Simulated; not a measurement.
**Os (hcp): from the first guess to the electronic structure**

Aim: bring Os (hcp) to zero pressure, then compute its bands, density of states and charges. Whether the element takes this structure at low temperature is a separate question.

Method: DFT HSE06, scalar-relativistic, plane waves, PAW (the target; the first runs use scalar-relativistic PBE).

**Measured values to compare with.**

Rietveld refinement of room-temperature powder X-ray diffraction gives a = 2.7332 ± 0.0001 Å and c = 4.3182 ± 0.0001 Å for osmium metal present as a minor phase in a CsOs₂O₆ sample [2]. Zero-point motion and thermal expansion make these lengths larger than those of a static lattice, together by roughly 0.2%.

The E₂g optical phonon at the zone centre lies at 164.9 ± 0.1 cm⁻¹ at room temperature. This is the zero-pressure limit of a quadratic fit to Raman data from a high-purity single crystal in a diamond anvil cell, excited at 514 nm; some runs at 647 nm gave the same frequencies within uncertainty [1]. The initial pressure slope is 0.73 ± 0.05 cm⁻¹/GPa, with a quadratic term of −0.008 cm⁻¹/GPa² [1]. With a bulk modulus of 400 GPa taken from earlier work, the slope yields a mode Grüneisen parameter of 1.77 ± 0.12, significantly above an estimate from a previous experiment up to 4 GPa [1].

An Os L₃-edge EXAFS fit to a metal foil, with twelve neighbours in one shell, gives an Os–Os distance of 2.69 Å [3]. It merges the two slightly different neighbour distances of the hcp lattice, so the lattice constants are the sharper test.

Sources

[1] "Raman scattering in osmium under pressure" (2005, arXiv:cond-mat/0503272)
[2] "Specific Heat of the beta-Pyrochlore Oxide Superconductors CsOs2O6 and RbOs2O6" (2005, arXiv:cond-mat/0501736)
[3] "Non-trivial Topological Surface States Regulation of 1T-OsCoTe$_2$ Enables Selective C-C Coupling for Highly Efficient Photochemical CO$_2$ Reduction Toward C$_{2+}$ hydrocarbons" (2024, arXiv:2408.11369)

The values used for the comparison:

“Specific Heat of the beta-Pyrochlore Oxide Superconductors CsOs2O6 and RbOs2O6”, 2005, arxiv:cond-mat/0501736 reports, for a powder of Os at 300 K: lattice constant a 2.7332 Å; lattice constant c 4.3182 Å.

How close the calculation comes is told below.

## Step 1: The starting structure

Symmetry: P6_3/mmc, No. 194, hexagonal system. The conventional cell has a = 2.740 Å, b = 2.740 Å, c = 4.326 Å, α = 90.00°, β = 90.00°, γ = 120.00°. Os (site symmetry -6m2) has 12 Os at 2.68 to 2.74 Å as nearest neighbours.

Coordinates:

```
Os
1.0
     2.74000    0.00000    0.00000
    -1.37000    2.37291    0.00000
     0.00000    0.00000    4.32646
Os
2
Direct
  0.33333 0.66667 0.75000
  0.66667 0.33333 0.25000
```

## Step 2: Relaxing cell and atoms (PBE, 8×8×6 mesh)

input.yaml

```yaml
crystal:
  lattice:
    - [2.74, 0.0, 0.0]
    - [-1.37, 2.3729096064, 0.0]
    - [0.0, 0.0, 4.32646]
  atoms:
    - { symbol: Os, position: [0.3333333333, 0.6666666667, 0.75] }
    - { symbol: Os, position: [0.6666666667, 0.3333333333, 0.25] }
basis:
  ecutwfc: 420
  ecutrho_ratio: 4
kpoints:
  mp_grid: { grid: [8, 8, 6] }
hamiltonian:
  xc: pbe
scf:
  occupations: { method: gaussian, width: 0.05 }
output:
  forces: true
  stress: true
  eigenvalues: true
relax:
  f_tol: 0.03
  max_steps: 60
  cell: { stress_tol: 0.6 }
```

Log:

```text
Warning: RAYON_NUM_THREADS=4 ignored (pool sized by the plan → 4); use --threads N
Engine: dft, x86_64-unknown-linux-gnu
Pseudopotentials: kind: paw
Pseudopotential: Os, paw, valence charge 16, recommended cutoff 420 eV (normal), Os.paw
Functional definition: PBE
  parameter kappa = 0.804
  parameter beta = 0.06672455060314922
  exchange = pbe_x(kappa = kappa, mu = beta*pi^2/3)
  correlation = pbe_c(beta = beta)
Crystal: 2 atoms, lattice volume = 28.130 Å³
Basis set: ecut = 420 eV, 561 PW (Γ), exchange–correlation on 40×40×60 points (8 copies of the dense FFT grid, shifted against one another)
Bands: 20, of which v1, the nominal top of the filled ones, is band 16 counted from 1 (15 counted from 0)
Symmetry: 24 space group operations
Space group: P63/mmc (ITA 194), of the structure as read, at distance tolerance 3.0e-5 Å
k-points: 40 of 384
Non-local potential: Os, projectors of the file, l = 0: 3, l = 1: 2, l = 2: 2, l = 3: 1
PAW form: soft (Blöchl's): semilocal exchange-correlation on the pseudo side does not see the compensation charge
PAW one-centre angular grid: Os, 590 points (default); XC on 64 Gauss nodes
Initial density: superposition of atomic densities (neutral atoms: chi_scale 0, normalization atom), corrected by the library's trained network
Initial wavefunctions: pseudopotential atomic-orbital guess
Functional: x = pbe(κ = 0.804, μ = 0.2195149727645171), c = pbe(β = 0.06672455060314922)
SCF iter   1: F=—  HF=-22769.097652 eV  |F-HF|=—  |Δ(HF+E_count)|=         —  Δρ=9.52e-3  dr2=9.16e-3  ethr=1.77e-3  ⟨swp⟩=4.7  Hψ=3151  notcnv=0
preconditioner: auto → none  [metal: Δε(μ)=0.048 eV  Ē_g=6.822 eV  σ=0.050 eV  W_gap=0.50  n_scr=8 (ndim 8)  ℏωp=28.0 eV  f_vac=0.000  D(μ)=2.47/eV (n_scr^D=34)  sad-step TF]
SCF iter   2: F=—  HF=-22769.100674 eV  |F-HF|=—  |Δ(HF+E_count)|=   3.02e-3  Δρ=5.55e-3  dr2=3.07e-3  ethr=2.86e-5  ⟨swp⟩=1.8  Hψ=1319  notcnv=0
SCF iter   3: F=—  HF=-22769.102118 eV  |F-HF|=—  |Δ(HF+E_count)|=   1.44e-3  Δρ=2.52e-4  dr2=9.71e-6  ethr=9.61e-6  ⟨swp⟩=2.0  Hψ=1111  notcnv=0
SCF iter   4: F=—  HF=-22769.102143 eV  |F-HF|=—  |Δ(HF+E_count)|=   2.48e-5  Δρ=4.81e-5  dr2=3.10e-7  ethr=3.04e-8  ⟨swp⟩=2.1  Hψ=1167  notcnv=0
iter 5 did not close the SCF: its close was put off for the readings that it lacked (scf_convergence_deferred on its scf_iter line)
SCF iter   5: F=-22769.102143 eV  HF=-22769.102143 eV  |F-HF|=2.66e-10  |Δ(HF+E_count)|=   3.45e-8  Δρ=5.44e-6  dr2=3.87e-9  ethr=9.69e-10  ⟨swp⟩=2.2  Hψ=1191  notcnv=0
SCF iter   6: F=-22769.102143 eV  HF=-22769.102143 eV  |F-HF|=7.64e-11  |Δ(HF+E_count)|=  4.40e-10  Δρ=1.03e-6  dr2=1.58e-10  ethr=1.21e-11  ⟨swp⟩=2.5  Hψ=2577  notcnv=0
SCF 1 converged in 6 iterations: F = -22769.102143 eV  dr2 = 1.58e-10
relax step   1: F+E_penalty+E_count = -22769.10214297 eV  Δ(F+E_penalty+E_count) = +0.000e0 eV  max|allowed force component| = 7.401e-17 eV/Å  Δτ_max = 0.0000 Å  P = +6.054 GPa  Ω = 28.130 Å³  (6 SCF iters, dr2 threshold 1.00e-7 eV, accepted)
Crystal: 2 atoms, lattice volume = 29.384 Å³
Basis set: ecut = 420 eV, 579 PW (Γ), exchange–correlation on 40×40×60 points (8 copies of the dense FFT grid, shifted against one another)
Initial density: handed on by an earlier stage of this run
Initial wavefunctions: those handed on with the density
iter 1 solved again at ethr=2.22e-6 eV; its pass at ethr=3.10e-3 eV (dr2=7.10e-4 eV) is discarded
SCF iter   1: F=—  HF=-22769.078942 eV  |F-HF|=—  |Δ(HF+E_count)|=         —  Δρ=2.19e-3  dr2=7.42e-4  ethr=2.22e-6  ⟨swp⟩=2.0  Hψ=4617  notcnv=0
preconditioner: auto → none  [metal: Δε(μ)=0.027 eV  Ē_g=6.421 eV  σ=0.050 eV  W_gap=0.29  n_scr=8 (ndim 8)  ℏωp=27.4 eV  f_vac=0.000  D(μ)=2.13/eV (n_scr^D=22)]
SCF iter   2: F=—  HF=-22769.078945 eV  |F-HF|=—  |Δ(HF+E_count)|=   3.55e-6  Δρ=9.57e-4  dr2=9.90e-5  ethr=2.22e-6  ⟨swp⟩=2.1  Hψ=1096  notcnv=0
SCF iter   3: F=—  HF=-22769.079022 eV  |F-HF|=—  |Δ(HF+E_count)|=   7.67e-5  Δρ=1.62e-4  dr2=2.42e-6  ethr=3.09e-7  ⟨swp⟩=1.4  Hψ=877  notcnv=0
iter 4 did not close the SCF: its close was put off for the readings that it lacked (scf_convergence_deferred on its scf_iter line)
SCF iter   4: F=-22769.079024 eV  HF=-22769.079024 eV  |F-HF|=2.11e-9  |Δ(HF+E_count)|=   2.12e-6  Δρ=1.40e-5  dr2=2.02e-8  ethr=7.56e-9  ⟨swp⟩=2.5  Hψ=1316  notcnv=0
iter 5 did not close the SCF: its close was put off for the readings that it lacked (scf_convergence_deferred on its scf_iter line)
SCF iter   5: F=-22769.079024 eV  HF=-22769.079024 eV  |F-HF|=4.95e-10  |Δ(HF+E_count)|=   2.09e-9  Δρ=3.39e-6  dr2=1.30e-9  ethr=6.33e-11  ⟨swp⟩=2.0  Hψ=1221  notcnv=0
SCF iter   6: F=-22769.079024 eV  HF=-22769.079024 eV  |F-HF|=0.00e0  |Δ(HF+E_count)|=  1.53e-10  Δρ=5.53e-7  dr2=2.23e-11  ethr=4.06e-12  ⟨swp⟩=1.1  Hψ=2317  notcnv=0
SCF 2 converged in 6 iterations: F = -22769.079024 eV  dr2 = 2.23e-11
relax step   2: F+E_penalty+E_count = -22769.07902392 eV  Δ(F+E_penalty+E_count) = +2.312e-2 eV  max|allowed force component| = 1.110e-16 eV/Å  Δτ_max = 0.0000 Å  P = -10.881 GPa  Ω = 29.384 Å³  energy of the carried Pulay correction = -7.146e-4 eV  (6 SCF iters, dr2 threshold 2.00e-7 eV, rejected (line search))
Crystal: 2 atoms, lattice volume = 28.564 Å³
Basis set: ecut = 420 eV, 573 PW (Γ), exchange–correlation on 40×40×60 points (8 copies of the dense FFT grid, shifted against one another)
iter 1 solved again at ethr=8.73e-7 eV; its pass at ethr=3.10e-3 eV (dr2=2.79e-4 eV) is discarded
SCF iter   1: F=—  HF=-22769.110499 eV  |F-HF|=—  |Δ(HF+E_count)|=         —  Δρ=1.38e-3  dr2=2.75e-4  ethr=8.73e-7  ⟨swp⟩=2.2  Hψ=4771  notcnv=0
preconditioner: auto → none  [metal: Δε(μ)=0.028 eV  Ē_g=6.672 eV  σ=0.050 eV  W_gap=0.30  n_scr=8 (ndim 8)  ℏωp=27.8 eV  f_vac=0.000  D(μ)=2.32/eV (n_scr^D=22)]
SCF iter   2: F=—  HF=-22769.110512 eV  |F-HF|=—  |Δ(HF+E_count)|=   1.23e-5  Δρ=6.21e-4  dr2=3.91e-5  ethr=8.59e-7  ⟨swp⟩=2.1  Hψ=1122  notcnv=0
SCF iter   3: F=—  HF=-22769.110552 eV  |F-HF|=—  |Δ(HF+E_count)|=   4.04e-5  Δρ=9.52e-5  dr2=9.34e-7  ethr=1.22e-7  ⟨swp⟩=1.0  Hψ=801  notcnv=0
SCF iter   4: F=—  HF=-22769.110553 eV  |F-HF|=—  |Δ(HF+E_count)|=   1.09e-6  Δρ=1.04e-5  dr2=1.06e-8  ethr=2.92e-9  ⟨swp⟩=2.4  Hψ=1283  notcnv=0
iter 5 did not close the SCF: its close was put off for the readings that it lacked (scf_convergence_deferred on its scf_iter line)
SCF iter   5: F=-22769.110553 eV  HF=-22769.110553 eV  |F-HF|=4.37e-11  |Δ(HF+E_count)|=   1.34e-9  Δρ=2.71e-6  dr2=5.62e-10  ethr=3.32e-11  ⟨swp⟩=2.0  Hψ=1263  notcnv=0
SCF iter   6: F=-22769.110553 eV  HF=-22769.110553 eV  |F-HF|=1.46e-11  |Δ(HF+E_count)|=    0.00e0  Δρ=3.50e-7  dr2=8.67e-12  ethr=1.76e-12  ⟨swp⟩=1.3  Hψ=2422  notcnv=0
SCF 3 converged in 6 iterations: F = -22769.110553 eV  dr2 = 8.67e-12
relax step   3: F+E_penalty+E_count = -22769.11055305 eV  Δ(F+E_penalty+E_count) = -8.410e-3 eV  max|allowed force component| = 6.014e-17 eV/Å  Δτ_max = 0.0000 Å  P = -0.339 GPa  Ω = 28.564 Å³  energy of the carried Pulay correction = -2.520e-4 eV  (6 SCF iters, accepted)
Initial wavefunctions: pseudopotential atomic-orbital guess (no wavefunctions were taken with the density)
iter 1 solved again at ethr=9.22e-9 eV; its pass at ethr=3.10e-3 eV (dr2=2.95e-6 eV) is discarded
SCF iter   1: F=—  HF=-22769.110758 eV  |F-HF|=—  |Δ(HF+E_count)|=         —  Δρ=2.12e-4  dr2=3.77e-7  ethr=9.22e-9  ⟨swp⟩=3.3  Hψ=5621  notcnv=0
preconditioner: auto → none  [metal: Δε(μ)=0.030 eV  Ē_g=6.671 eV  σ=0.050 eV  W_gap=0.32  n_scr=8 (ndim 8)  ℏωp=27.8 eV  f_vac=0.000  D(μ)=2.32/eV (n_scr^D=22)]
SCF iter   2: F=—  HF=-22769.110794 eV  |F-HF|=—  |Δ(HF+E_count)|=   3.60e-5  Δρ=1.06e-4  dr2=8.79e-8  ethr=1.18e-9  ⟨swp⟩=1.1  Hψ=803  notcnv=0
iter 3 did not close the SCF: its close was put off for the readings that it lacked (scf_convergence_deferred on its scf_iter line)
SCF iter   3: F=-22769.110799 eV  HF=-22769.110799 eV  |F-HF|=4.27e-9  |Δ(HF+E_count)|=   4.71e-6  Δρ=3.87e-6  dr2=1.10e-9  ethr=2.75e-10  ⟨swp⟩=1.0  Hψ=800  notcnv=0
iter 4 did not close the SCF: its close was put off for the readings that it lacked (scf_convergence_deferred on its scf_iter line)
SCF iter   4: F=-22769.110799 eV  HF=-22769.110799 eV  |F-HF|=1.64e-10  |Δ(HF+E_count)|=   4.55e-9  Δρ=8.40e-7  dr2=2.95e-11  ethr=3.43e-12  ⟨swp⟩=2.2  Hψ=1432  notcnv=0
iter 5 did not close the SCF: its close was put off for the readings that it lacked (scf_convergence_deferred on its scf_iter line)
SCF iter   5: F=-22769.110799 eV  HF=-22769.110799 eV  |F-HF|=3.64e-12  |Δ(HF+E_count)|=  1.82e-10  Δρ=7.59e-8  dr2=3.03e-13  ethr=1.00e-12  ⟨swp⟩=1.0  Hψ=800  notcnv=0
iter 6 did not close the SCF: its close was put off for the readings that it lacked (scf_convergence_deferred on its scf_iter line)
SCF iter   6: F=-22769.110799 eV  HF=-22769.110799 eV  |F-HF|=1.46e-11  |Δ(HF+E_count)|=  7.28e-12  Δρ=1.38e-8  dr2=8.88e-15  ethr=1.00e-12  ⟨swp⟩=1.0  Hψ=800  notcnv=0
SCF iter   7: F=-22769.110799 eV  HF=-22769.110799 eV  |F-HF|=1.09e-11  |Δ(HF+E_count)|=    0.00e0  Δρ=4.23e-9  dr2=5.92e-16  ethr=1.00e-12  ⟨swp⟩=1.0  Hψ=1760  notcnv=0
SCF 4 converged in 7 iterations: F = -22769.110799 eV  dr2 = 5.92e-16
relax step   4: F+E_penalty+E_count = -22769.11079918 eV  Δ(F+E_penalty+E_count) = -2.461e-4 eV  max|allowed force component| = 5.551e-17 eV/Å  Δτ_max = 0.0000 Å  P = -0.354 GPa  Ω = 28.564 Å³  stress off target by 4.97e-1 GPa  SCF on the basis re-selected at this cell (its energy is not comparable with the rows above)  (7 SCF iters)
basis re-selected at this cell: Δ(F+E_penalty+E_count) = -2.461e-4 eV, ΔP = -0.015 GPa vs the last step (what re-selecting the basis moved, of the pressure what is left beyond the Pulay correction that the steps carried, after the strain that the cell walked since its last selection, with what the two solves' SCF thresholds leave and, on support functions, any second-order correction that the steps lacked; it is no measure of the basis error at this ecutwfc). This SCF's stress stands 4.97e-1 GPa from its target on what of the cell is left free (relax.cell.stress_tol is 6.00e-1 GPa) and its largest allowed force component is 5.55e-17 eV/Å (relax.f_tol is 3.00e-2 eV/Å): within both
SCF converged after 7 iterations
Free energy (F): -22769.110799 eV
Harris-Foulkes:  -22769.110799 eV  (|F-HF|=1.09e-11)
Internal energy: -22769.107896 eV  (E = F + TS)
E sigma→0 (E₀):  -22769.109348 eV
Entropy (-TS):   -0.002903 eV (-1.452 meV/atom)
Fermi energy:    25.347375 eV
--- Per-component energies (eV) ---
  E_band       = -148.096867
  E_kinetic    = 1122.923735
  E_local      = -1606.851477  (includes V_loc(G=0)·N_el)
  E_nonlocal   = -4.120850
  E_hartree    = 663.338802
  E_xc         = -533.346410
  E_vxc        = -568.039140  (∫ρ·V_xc dr)
  E_paw        = -18023.385219  (= ΣΔE_a)
  E_vpaw       = -418.686559  (= ΣTr[D̂ρ^β])
  E_aug_tail   = -0.000181  (compensation charges beyond the density's cutoff)
  E_ewald      = -4387.666296
  E_smearing   = -0.002903  (= −TS)
  E_closure    = 0.000000  (closes the sum)
  Σ components = -22769.110799   (vs F -22769.110799, Δ=0.00e0)
--- Forces (eV/Å), atoms counted from 1 ---
  atom   1  Os    -0.00000000    -0.00000000    -0.00000000
  atom   2  Os     0.00000000     0.00000000     0.00000000
  max |Σ_I F_I| component: 1.85e-17 eV/Å
--- Stress (GPa, compression-positive) ---
       -0.281856       0.000000       0.000000
       -0.000000      -0.281856       0.000000
        0.000000       0.000000      -0.497020
  P = ⅓ Tr σ = -0.3536 GPa (-3.536 kbar)
--- Band table (eV; the first three rows and the last of 40) ---
  k-point 0: bands = ["-61.1980", "-61.0941", "-21.1707", "-20.2828", "-20.2828", "-20.1201", "-20.1201", "-20.0922", "14.6063", "17.7632", "22.4260", "22.4260", "22.6026", "23.2294", "23.2294", "23.8999", "23.8999", "25.3235", "27.0204", "27.0204"]
  k-point 1: bands = ["-61.1911", "-61.1011", "-21.1022", "-20.2720", "-20.2720", "-20.1685", "-20.1311", "-20.1311", "14.9412", "17.7924", "22.2603", "22.2603", "22.4169", "23.0258", "23.0258", "24.3213", "24.3591", "24.3591", "27.0422", "27.0422"]
  k-point 2: bands = ["-61.1722", "-61.1202", "-20.9125", "-20.3738", "-20.2424", "-20.2424", "-20.1610", "-20.1610", "15.8548", "17.6919", "22.0122", "22.1259", "22.1259", "22.6028", "22.6028", "22.6638", "25.2963", "25.2963", "26.8700", "26.8700"]
  k-point 39: bands = ["-61.0868", "-61.0868", "-20.9671", "-20.9671", "-20.6451", "-20.6451", "-20.2839", "-20.2839", "19.3347", "19.3347", "20.7575", "20.7575", "22.0338", "22.0338", "24.2051", "24.2051", "27.1292", "27.1292", "32.4687", "32.4687"]
--- Relaxed structure (3 steps of the walk, 2 accepted, 1 SCFs on fresh bases) ---
  F+E_penalty+E_count = -22769.11079918 eV   max|allowed force component| = 5.551e-17 eV/Å   (the final SCF, on the basis selected at the relaxed cell)
  cell:  # Å, volume = 28.5637 Å³
    - [2.7490376516263075, 0.0, -4.6270582195482244e-34]
    - [-1.3745188258131538, 2.380736442268298, 3.0995412831493395e-35]
    - [-7.306124928619479e-34, -1.8265312321548698e-34, 4.36438039175104]
  atoms:
    - { symbol: Os, position: [0.3333333333333333, 0.6666666666666666, 0.7499999999999999] }
    - { symbol: Os, position: [0.6666666666666666, 0.3333333333333333, 0.25] }
```

Run time: 2.2 s. Hardware: 4 threads of an x86-64 CPU, shared host; peak memory 0.36 GiB.

Relaxation path:

```csv
step,energy from step 1 (meV/atom),largest force component (eV/Å),pressure (GPa),volume (Å³/atom)
1,0.0,0.000,6.05,14.065
2,11.6,0.000,-10.88,14.692
3,-4.2,0.000,-0.34,14.282
4,-4.3,0.000,-0.35,14.282
```

Step 1 is the start. Step 2 was tried and not accepted. Step 4 repeats the geometry before it on a plane-wave basis chosen anew for the final cell, which shifts the energy by -0.1 meV/atom.

Read off: volume 14.282 Å³/atom, pressure -0.35 GPa, metallic.

## Step 3: First run at HSE06

input.yaml

```yaml
crystal:
  lattice:
    - [2.7490376516, 0.0, 0.0]
    - [-1.3745188258, 2.3807364423, 0.0]
    - [0.0, 0.0, 4.3643803918]
  atoms:
    - { symbol: Os, position: [0.3333333333, 0.6666666667, 0.75] }
    - { symbol: Os, position: [0.6666666667, 0.3333333333, 0.25] }
basis:
  ecutwfc: 420
  ecutrho_ratio: 4
kpoints:
  mp_grid: { grid: [8, 8, 6] }
hamiltonian:
  xc: hse06
scf:
  occupations: { method: gaussian, width: 0.05 }
output:
  forces: true
  stress: true
  eigenvalues: true
```

Log, cut to the lines that bear on the results:

```text
Warning: output.stress: scf.convergence.dr2_threshold = 1e-7 eV (the SCF's general default) is looser than the 2e-10 eV advised for a printed stress (1e-10 eV for each atom of the cell: 2). What an SCF threshold leaves in a stress goes as its square root, and in the free energy as the [...]
Warning: output.stress: scf.exx.energy_threshold = 1e-6 eV is looser than the 2e-8 eV advised for a stress under a hybrid functional (1e-8 eV for each atom of the cell: 2). Every SCF of the exchange loop can meet its threshold on dr2 while the loop round them stops early: no threshold on [...]
Warning: RAYON_NUM_THREADS=4 ignored (pool sized by the plan → 4); use --threads N
[...]
Pseudopotentials: kind: paw
[...]
Free energy (F): -22771.720812 eV
Frozen-core exchange: fock
[...]
E sigma→0 (E₀):  -22771.719248 eV
Entropy (-TS):   -0.003129 eV (-1.564 meV/atom)
Fermi energy:    25.085878 eV
[...]
--- Forces (eV/Å), atoms counted from 1 ---
  atom   1  Os    -0.00000000     0.00000000     0.00000000
  atom   2  Os    -0.00000000    -0.00000000     0.00000000
[...]
--- Stress (GPa, compression-positive) ---
      -13.997866       0.000000       0.000000
        0.000000     -13.997866      -0.000000
        0.000000      -0.000000     -16.116999
  P = ⅓ Tr σ = -14.7042 GPa (-147.042 kbar)
--- Band table (eV; the first three rows and the last of 40) ---
  k-point 0: bands = ["-65.7832", "-65.6552", "-24.4643", "-23.4027", "-23.4027", "-23.2100", "-23.2100", "-23.1725", "13.1269", "16.4864", "21.6141", "21.6141", "21.8000", "22.4658", "22.4658", "23.2427", "23.2427", "24.8239", "27.1141", "27.1141"]
[...]
```

Wall time 10 s (4 threads of an x86-64 CPU, shared host); peak memory 1.4 GiB.

Read off: volume 14.282 Å³/atom, pressure -14.70 GPa, metallic.

(Part 1 of 3 ends here.)
